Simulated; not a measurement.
# CH₈OSi₂: single points with varied inputs

Aim: run CH₈OSi₂ under a spread of inputs, and see what each costs and gives.

Method: the settings change from run to run; program: unnamed code, Gaussian basis.

### Step 1. The relaxed structure

An earlier PBE0-D4 in a triple-zeta def2 set relaxation fixed the geometry.

SMILES `C[SiH2][SiH2]O`, 12 atoms, charge 0, spin multiplicity 1.

Atoms are counted from 1 here; the program's logs count them from 0.

Bond lengths: C1–Si2 1.877 Å, C1–H5 1.092 Å, C1–H6 1.092 Å, C1–H7 1.092 Å, Si2–Si3 2.347 Å, Si2–H8 1.492 Å, Si2–H9 1.494 Å, Si3–O4 1.658 Å, Si3–H10 1.494 Å, Si3–H11 1.486 Å, O4–H12 0.958 Å. Angles: Si2–C1–H5 110.6°, Si2–C1–H6 110.6°, Si2–C1–H7 111.0°, H5–C1–H6 108.0°, H5–C1–H7 108.3°, H6–C1–H7 108.3°, C1–Si2–Si3 112.0°, C1–Si2–H8 110.5°, C1–Si2–H9 109.8°, Si3–Si2–H8 108.8°, Si3–Si2–H9 108.4°, H8–Si2–H9 107.1°, Si2–Si3–O4 112.0°, Si2–Si3–H10 109.6°, Si2–Si3–H11 110.9°, O4–Si3–H10 111.0°, O4–Si3–H11 105.0°, H10–Si3–H11 108.2° and more.

As a file:

| atom | x (Å) | y (Å) | z (Å) |
| --- | --- | --- | --- |
| C1 | -0.52370 | 1.79524 | 0.33808 |
| Si2 | -0.29757 | 0.38322 | -0.87805 |
| Si3 | 0.93031 | -1.38886 | 0.04977 |
| O4 | 0.17276 | -2.04485 | 1.37125 |
| H5 | 0.44289 | 2.21601 | 0.62354 |
| H6 | -1.01976 | 1.44503 | 1.24594 |
| H7 | -1.12915 | 2.59331 | -0.09681 |
| H8 | 0.39915 | 0.85990 | -2.10838 |
| H9 | -1.63179 | -0.13790 | -1.30254 |
| H10 | 1.18016 | -2.42719 | -0.99452 |
| H11 | 2.24470 | -0.91546 | 0.55681 |
| H12 | -0.69111 | -2.43375 | 1.22894 |

### Step 2. RPA/aug-pcseg-2

Set apart from the defaults: correlated electrons set to outside_noble_gas, high accuracy.

in.yaml

```yaml
crystal:
  periodic: [false, false, false]
  atoms:
    - {symbol: C, position_ang: [-0.523696, 1.795241, 0.338077]}
    - {symbol: Si, position_ang: [-0.297570, 0.383219, -0.878053]}
    - {symbol: Si, position_ang: [0.930308, -1.388858, 0.049766]}
    - {symbol: O, position_ang: [0.172757, -2.044846, 1.371249]}
    - {symbol: H, position_ang: [0.442889, 2.216006, 0.623538]}
    - {symbol: H, position_ang: [-1.019760, 1.445030, 1.245936]}
    - {symbol: H, position_ang: [-1.129146, 2.593311, -0.096814]}
    - {symbol: H, position_ang: [0.399154, 0.859903, -2.108384]}
    - {symbol: H, position_ang: [-1.631786, -0.137900, -1.302542]}
    - {symbol: H, position_ang: [1.180159, -2.427192, -0.994520]}
    - {symbol: H, position_ang: [2.244696, -0.915463, 0.556809]}
    - {symbol: H, position_ang: [-0.691106, -2.433749, 1.228939]}
basis:
  gaussian: {orbitals: aug-pcseg-2}
hamiltonian: {xc: {name: HF}}
correlation: {method: rpa, electrons: outside_noble_gas}
accuracy: high
```

Started as:

```bash
$ dft run in.yaml --threads 4 --pin off --events-out ev --progress --plain --max-ram 10444MiB
```

Log:

```text
Functional definition: HF
  name "HF"
  cite "Fock, Z. Phys. 61, 126 (1930) doi:10.1007/BF01340294"
  parent pbe
  exchange = exact_x
  correlation = 0
5725 factors; integrals over basis functions are off by at most 3.4e-9 eV
mean field evaluation 1: about -18917.1760 eV, gradient 4.5e1 eV
mean field evaluation 2: about -18917.2837 eV, gradient 4.5e1 eV
mean field evaluation 4: about -18921.8510 eV, gradient 4.3e0 eV
mean field evaluation 8: about -18921.9249 eV, gradient 2.9e-4 eV
mean field -18921.92494184 eV, -695.3679158711 hartree, gradient 6.1e-8 eV, S^2 0.000000; 0 other end points of the search recorded, 0 dependent functions left out
12 core orbitals not correlated: weight in the atoms' cores, before any rotation towards them, 1.000 or more for the frozen orbitals, at most 0.000 for the correlated occupied ones
reference -18921.92494184 eV, -695.3679158711 hartree; 13, 13 occupied and 351, 351 virtual orbitals, 5725 factors
Total energy: -18945.02290264 eV, -696.2167502744 hartree
```

It took 81 s on 4 threads of Arm Neoverse V1, shared host; peak memory 4.8 GiB.

### Step 3. MP2/pcseg-2

Set apart from the defaults: charge +1, multiplicity 2, a grid of angular degree 23, high accuracy.

in.yaml: that of step 2 with these lines changed.

```diff
@@ -16,5 +16,8 @@
 basis:
-  gaussian: {orbitals: aug-pcseg-2}
+  gaussian: {orbitals: pcseg-2, final_grid: {core_spheres: 8, valence_spheres: 7, degree: 23}}
+total_charge: 1
+magnetization: {spin_polarized: true, initial_magnetization: 1}
 hamiltonian: {xc: {name: HF}}
-correlation: {method: rpa, electrons: outside_noble_gas}
+correlation: {method: mp2}
 accuracy: high
+output: {forces: true}
```

The command is unchanged.

Log:

```text
Functional definition: HF
  name "HF"
  cite "Fock, Z. Phys. 61, 126 (1930) doi:10.1007/BF01340294"
  parent pbe
  exchange = exact_x
  correlation = 0
4424 factors; integrals over basis functions are off by at most 1.0e-7 eV
mean field evaluation 1: about -18904.5356 eV, gradient 4.3e1 eV
mean field evaluation 2: about -18904.5482 eV, gradient 4.3e1 eV
mean field evaluation 4: about -18912.4172 eV, gradient 4.5e0 eV
mean field evaluation 8: about -18912.6077 eV, gradient 2.5e-1 eV
mean field evaluation 16: about -18912.6111 eV, gradient 1.8e-8 eV
mean field -18912.61113343 eV, -695.0256397253 hartree, gradient 1.8e-8 eV, S^2 0.763416; 1 other end points of the search recorded, 0 dependent functions left out
12 core orbitals not correlated: weight in the atoms' cores, before any rotation towards them, 1.000 or more for the frozen orbitals, at most 0.000 for the correlated occupied ones
reference -18912.61113343 eV, -695.0256397253 hartree; 13, 12 occupied and 215, 216 virtual orbitals, 4424 factors
second order -17.42264758 eV of doubles, -0.00000000 eV of singles
the calculation of the forces begins
Total energy: -18930.03378101 eV, -695.6659102142 hartree
Atom 0 at    -0.523696     1.795241     0.338077 Å, force     0.737511    -0.745686     0.843614 eV/Å
Atom 1 at    -0.297570     0.383219    -0.878053 Å, force    -2.470978     3.399731    -1.729757 eV/Å
Atom 2 at     0.930308    -1.388858     0.049766 Å, force     2.224194    -3.317354     2.265094 eV/Å
Atom 3 at     0.172757    -2.044846     1.371249 Å, force     0.232666     1.341589    -1.254817 eV/Å
Atom 4 at     0.442889     2.216006     0.623538 Å, force    -0.178385     0.000148    -0.028932 eV/Å
Atom 5 at    -1.019760     1.445030     1.245936 Å, force     0.041257     0.135238    -0.123718 eV/Å
Atom 6 at    -1.129146     2.593311    -0.096814 Å, force    -0.015948    -0.286587    -0.384483 eV/Å
Atom 7 at     0.399154     0.859903    -2.108384 Å, force     0.388568    -0.649938     0.415263 eV/Å
Atom 8 at    -1.631786    -0.137900    -1.302542 Å, force     0.537862    -0.540203     0.341217 eV/Å
Atom 9 at     1.180159    -2.427192    -0.994520 Å, force    -0.647424     0.586205    -0.280173 eV/Å
Atom 10 at     2.244696    -0.915463     0.556809 Å, force    -0.529581     0.530881    -0.206513 eV/Å
Atom 11 at    -0.691106    -2.433749     1.228939 Å, force    -0.319741    -0.454024     0.143205 eV/Å
Dipole moment:    -0.132814    -0.026348    -0.314949 e Å
```

Wall time 64 s (4 threads of Arm Neoverse V1, shared host); peak memory 2 GiB.

Largest force 4.592 eV/Å, ⟨S²⟩ 0.763.

### Step 4. wB97M-V/def2-mTZVPP

Options: charge +1, multiplicity 2, density fitting with cc-pVTZ-jkfit, relativity set to scalar.

in.yaml: that of step 3 with these lines changed.

```diff
@@ -16,8 +16,5 @@
 basis:
-  gaussian: {orbitals: pcseg-2, final_grid: {core_spheres: 8, valence_spheres: 7, degree: 23}}
+  gaussian: {orbitals: def2-mTZVPP, fitting: {mean_field: cc-pVTZ-jkfit}}
 total_charge: 1
 magnetization: {spin_polarized: true, initial_magnetization: 1}
-hamiltonian: {xc: {name: HF}}
-correlation: {method: mp2}
-accuracy: high
-output: {forces: true}
+hamiltonian: {xc: {name: wB97M-V}, pseudopotentials: {relativity: scalar}}
```

The command is unchanged.

Log:

```text
Functional definition: wB97M-V
  name "wB97M-V"
  cite "Mardirossian & Head-Gordon, J. Chem. Phys. 144, 214110 (2016) doi:10.1063/1.4952647"
  cite "Becke, J. Chem. Phys. 107, 8554 (1997) doi:10.1063/1.475007"
  cite "Vydrov & Van Voorhis, J. Chem. Phys. 133, 244103 (2010) doi:10.1063/1.3521275"
  # Of w^i u^j: cxij and so on, Table III.
  parameter omega = 0.3/bohr
  parameter cx = 0.15
  parameter cx01 = 1.007
  parameter cx10 = 0.259
  parameter css00 = 0.443
  parameter css04 = -1.437
  parameter css10 = -4.535
  parameter css20 = -3.390
  parameter css43 = 4.278
  parameter cos00 = 1.000
  parameter cos10 = 1.358
  parameter cos20 = 2.924
  parameter cos21 = -8.812
  parameter cos60 = -1.390
  parameter cos61 = 9.142
  parameter b = 6.0
  parameter c = 0.01
  gx(w, u) = 1 - cx + cx01*u + cx10*w
  gss(w, u) = css00 + css04*u^4 + css10*w + css20*w^2 + css43*w^4*u^3
  gos(w, u) = cos00 + cos10*w + (cos20 + cos21*u)*w^2 + (cos60 + cos61*u)*w^6
  exchange = spin_sum(e_x_unif_sr(omega)*gx(b97_w, b97_u_x)) + cx*exact_x_sr(omega) + exact_x_lr(omega)
  correlation = spin_sum(e_c_pw_mod_same_spin*gss(b97_w, b97_u_same))
      + integral(e_c_pw_mod_opposite_spin*gos(b97_w_opposite, b97_u_opposite)) + vv10(b, c)
640 factors; integrals over basis functions are off by at most 2.6e-1 eV
640 factors; integrals over basis functions are off by at most 4.7e-6 eV
mean field evaluation 1: about -18980.2589 eV, gradient 5.5e1 eV
mean field evaluation 2: about -18969.3204 eV, gradient 7.5e1 eV
mean field evaluation 4: about -18991.0980 eV, gradient 3.3e0 eV
mean field evaluation 8: about -18991.1658 eV, gradient 1.6e-1 eV
mean field evaluation 16: about -18991.1688 eV, gradient 1.8e-3 eV
mean field -18991.16875872 eV, -697.9125792065 hartree, gradient 6.7e-5 eV, S^2 0.753912; 2 other end points of the search recorded, 0 dependent functions left out
reference -18991.16881032 eV, -697.9125811028 hartree; 25, 24 occupied and 112, 113 virtual orbitals, 640 factors
Total energy: -18991.16881032 eV, -697.9125811028 hartree
Relativity: scalar
```

It took 12 s on 4 threads of Arm Neoverse V1, shared host; peak memory 0.62 GiB.

⟨S²⟩ 0.754.

### Step 5. BHLYP/def2-mTZVPP

Options: unrestricted orbitals, a grid of angular degree 11, D3(BJ) dispersion, high accuracy.

in.yaml: that of step 4 with these lines changed.

```diff
@@ -16,5 +16,5 @@
 basis:
-  gaussian: {orbitals: def2-mTZVPP, fitting: {mean_field: cc-pVTZ-jkfit}}
-total_charge: 1
-magnetization: {spin_polarized: true, initial_magnetization: 1}
-hamiltonian: {xc: {name: wB97M-V}, pseudopotentials: {relativity: scalar}}
+  gaussian: {orbitals: def2-mTZVPP, final_grid: {core_spheres: 5, valence_spheres: 4, degree: 11}}
+magnetization: {spin_polarized: true, initial_magnetization: 0}
+hamiltonian: {xc: {name: BHLYP}, dispersion: d3bj}
+accuracy: high
```

Same command.

Log:

```text
Functional definition: BHLYP
  name "BHLYP"
  cite "Becke, J. Chem. Phys. 98, 1372 (1993) doi:10.1063/1.464304"
  cite "Becke, Phys. Rev. A 38, 3098 (1988) doi:10.1103/PhysRevA.38.3098"
  cite "Lee, Yang & Parr, Phys. Rev. B 37, 785 (1988) doi:10.1103/PhysRevB.37.785"
  parameter a = 0.5
  exchange = (1 - a)*b88_x + a*exact_x
  correlation = lyp_c
2917 factors; integrals over basis functions are off by at most 1.4e-8 eV
mean field evaluation 1: about -18964.9209 eV, gradient 4.0e1 eV
mean field evaluation 2: about -18963.2732 eV, gradient 4.5e1 eV
mean field evaluation 4: about -18970.6663 eV, gradient 1.6e0 eV
mean field evaluation 8: about -18970.6963 eV, gradient 3.7e-2 eV
mean field evaluation 16: about -18970.6963 eV, gradient 4.5e-6 eV
mean field -18970.69626546 eV, -697.1602289561 hartree, gradient 4.3e-8 eV, S^2 0.000000; 0 other end points of the search recorded, 0 dependent functions left out
reference -18970.69630809 eV, -697.1602305225 hartree; 25, 25 occupied and 112, 112 virtual orbitals, 2917 factors
Total energy: -18971.06040627 eV, -697.1736108838 hartree
```

Wall time 3.6 s (4 threads of Arm Neoverse V1, shared host); peak memory 0.73 GiB.

⟨S²⟩ 0.000.

### Step 6. BLYP/aug-cc-pVTZ

Set apart from the defaults: D3(BJ) dispersion, high accuracy.

in.yaml: that of step 5 with these lines changed.

```diff
@@ -16,5 +16,4 @@
 basis:
-  gaussian: {orbitals: def2-mTZVPP, final_grid: {core_spheres: 5, valence_spheres: 4, degree: 11}}
-magnetization: {spin_polarized: true, initial_magnetization: 0}
-hamiltonian: {xc: {name: BHLYP}, dispersion: d3bj}
+  gaussian: {orbitals: aug-cc-pVTZ}
+hamiltonian: {xc: {name: BLYP}, dispersion: d3bj}
 accuracy: high
```

Launched as before.

Log:

```text
Functional definition: BLYP
  name "BLYP"
  cite "Becke, Phys. Rev. A 38, 3098 (1988) doi:10.1103/PhysRevA.38.3098"
  cite "Lee, Yang & Parr, Phys. Rev. B 37, 785 (1988) doi:10.1103/PhysRevB.37.785"
  parameter beta = 0.0042
  parameter a = 0.04918
  parameter b = 0.132
  parameter c = 0.2533
  parameter d = 0.349
  exchange = b88_x(beta = beta)
  correlation = lyp_c(a = a, b = b, c = c, d = d)
5786 factors; integrals over basis functions are off by at most 3.5e-9 eV
mean field evaluation 1: about -18954.2790 eV, gradient 9.4e1 eV
mean field evaluation 2: about -18888.0128 eV, gradient 1.8e2 eV
mean field evaluation 4: about -18970.5923 eV, gradient 1.9e1 eV
mean field evaluation 8: about -18971.3780 eV, gradient 1.1e0 eV
mean field evaluation 16: about -18971.3812 eV, gradient 1.6e-4 eV
mean field -18971.38119241 eV, -697.1853995570 hartree, gradient 9.1e-8 eV, S^2 0.000000; 0 other end points of the search recorded, 0 dependent functions left out
reference -18971.38127039 eV, -697.1854024227 hartree; 25, 25 occupied and 351, 351 virtual orbitals, 5786 factors
Total energy: -18971.91781733 eV, -697.2051201592 hartree
```

Run time: 51 s. Hardware: 4 threads of Arm Neoverse V1, shared host; peak memory 4.7 GiB.

(Part 1 of 2 ends here.)
